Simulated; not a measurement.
# GdAg (Pm-3m): test of the smearing width, by script

A script is to give a test of the smearing width; the system is GdAg (Pm-3m).

All numbers are computed with the Python package of the program. Level of theory: DFT r2SCAN, plane waves, PAW.

## (1) The system

The structure is cubic, space group Pm-3m (No. 221). The conventional cell has a = 3.653 Å, b = 3.653 Å, c = 3.653 Å, α = 90.00°, β = 90.00°, γ = 90.00°. Gd (site symmetry m-3m) is surrounded by 8 Ag at 3.16 Å. Ag (site symmetry m-3m) is surrounded by 8 Gd at 3.16 Å.

The script holds or builds the structure itself.

## (2) The script

Contents of smear_gdag.py:

```python
"""Smearing width test for GdAg."""

import dft as az
import matplotlib.pyplot as plt

gdag = (
    az.Lattice.of([3.653, 0.0, 0.0], [0.0, 3.653, 0.0], [0.0, 0.0, 3.653])
    .atom("Gd", [0.5, 0.5, 0.5])
    .atom("Ag", [0.0, 0.0, 0.0])
    .moments(Gd=7)
)

calculation = (
    gdag.calculation()
    .functional("r2scan")
    .basis(500)
    .kpoints(8, 8, 8, center="gamma")
    .spin(az.SpinTreatment.COLLINEAR)
    .scf(tolerance=1e-08)
)

rows = []
for value in [0.5, 0.3, 0.2, 0.1]:
    report = calculation.occupations("gaussian", width=value).run().report
    rows.append((value, report["free_energy_ev"] / len(report["lattice"]["sites"]), report["n_iterations"], report["magnetization_mub"], report["n_kpoints"]))

print("  width (eV)   F/atom (eV)    iterations  moment (muB)      k-points")
for row in rows:
    print(f"{str(row[0]):>12s}  {row[1]:12.5f}  {row[2]:12d}  {row[3]:12.3f}  {row[4]:12d}")

# the last row is the reference
for row in rows[:-1]:
    shift = 1000 * (row[1] - rows[-1][1])
    print(f"{row[0]}: {shift:+.2f} meV/atom" + ("  (within 1 meV)" if abs(shift) < 1 else ""))
plt.figure(figsize=(4.5, 3))
plt.plot([str(row[0]) for row in rows], [1000 * (row[1] - rows[-1][1]) for row in rows], "o-")
plt.xlabel("width (eV)")
plt.ylabel("F - F(last) (meV/atom)")
plt.tight_layout()
plt.savefig("smear.png", dpi=100)
```

## (3) The calls as engine input

The package turns the script's settings into the engine's input (first run):

```yaml
crystal:
  lattice:
    - [3.653, 0.0, 0.0]
    - [0.0, 3.653, 0.0]
    - [0.0, 0.0, 3.653]
  atoms:
    - { symbol: Gd, position: [0.5, 0.5, 0.5] }
    - { symbol: Ag, position: [0.0, 0.0, 0.0] }
basis:
  ecutwfc: 500.0
kpoints:
  mp_grid:
    grid: [8, 8, 8]
    shift: [0.0, 0.0, 0.0]
hamiltonian:
  xc: r2scan
magnetization:
  spin_polarized: true
  per_species:
    Gd: 7.0
scf:
  convergence:
    dr2_threshold: 1.0e-08
  occupations:
    method: gaussian
    width: 0.5
```

## (4) Running it

Launch:

```
$ python smear_gdag.py
```

Log:

```text
  width (eV)   F/atom (eV)    iterations  moment (muB)      k-points
         0.5   -8475.39250            17         7.603            35
         0.3   -8475.35509            17         7.490            35
         0.2   -8475.34214            18         7.368            35
         0.1   -8475.33467            17         7.234            35
0.5: -57.84 meV/atom
0.3: -20.43 meV/atom
0.2: -7.48 meV/atom
```

Run time: 1.8 min. Hardware: 1 thread of Arm Neoverse V1, shared host; peak memory 0.56 GiB.

## (5) Inputs of later runs

The engine's inputs for the other runs:

Run 2, against run 1:

```diff
@@ -26 +26 @@
-    width: 0.5
+    width: 0.3
```

Run 3, against run 1:

```diff
@@ -26 +26 @@
-    width: 0.5
+    width: 0.2
```

Run 4, against run 1:

```diff
@@ -26 +26 @@
-    width: 0.5
+    width: 0.1
```

## (6) Run by run

From the records of these 4 runs:

| run | width (eV) | energy from run 4 (meV/atom) | the same at zero width (meV/atom) | moment (μB/cell) | SCF cycles | CPU time (s) |
| --- | --- | --- | --- | --- | --- | --- |
| 1 | 0.5 | -57.84 | -4.81 | 7.60 | 17 | 28 |
| 2 | 0.3 | -20.43 | 0.02 | 7.49 | 17 | 26 |
| 3 | 0.2 | -7.48 | 0.76 | 7.37 | 18 | 26 |
| 4 | 0.1 | 0.00 | 0.00 | 7.23 | 17 | 24 |

Energies are free energies F = E - TS of the smeared occupations. 

## (7) Summary of results

| quantity | value |
| --- | --- |
| runs compared | 4 |
| last run but one, from the last | -7.48 meV/atom |
| within 5 meV/atom of the last run from | no earlier run |

Going from 0.1 to 0.5 eV changes F by -57.8 meV an atom. With this scheme F falls roughly as the square of the width; the report's estimate for zero width (energy_sigma0_ev) moves by only -4.8 meV. Reading the output:
- Open f shells: without a Hubbard U, without spin-orbit coupling; the state reached hangs on the start and needn't be the lowest.
- The mesh is modest for a metal, so energies can be off by several to tens of meV an atom and pressures by half a GPa or more; differences at equal mesh fare better.
- The overall sign of a collinear moment is arbitrary, and semilocal functionals can give small moments to compounds that are paramagnetic.
- The free energy holds a sizeable smearing term, which stands for no physical temperature.
- The narrowest width needs the finest mesh, so the last row is no converged reference.
- r2SCAN tends to overestimate the moments of itinerant magnets.
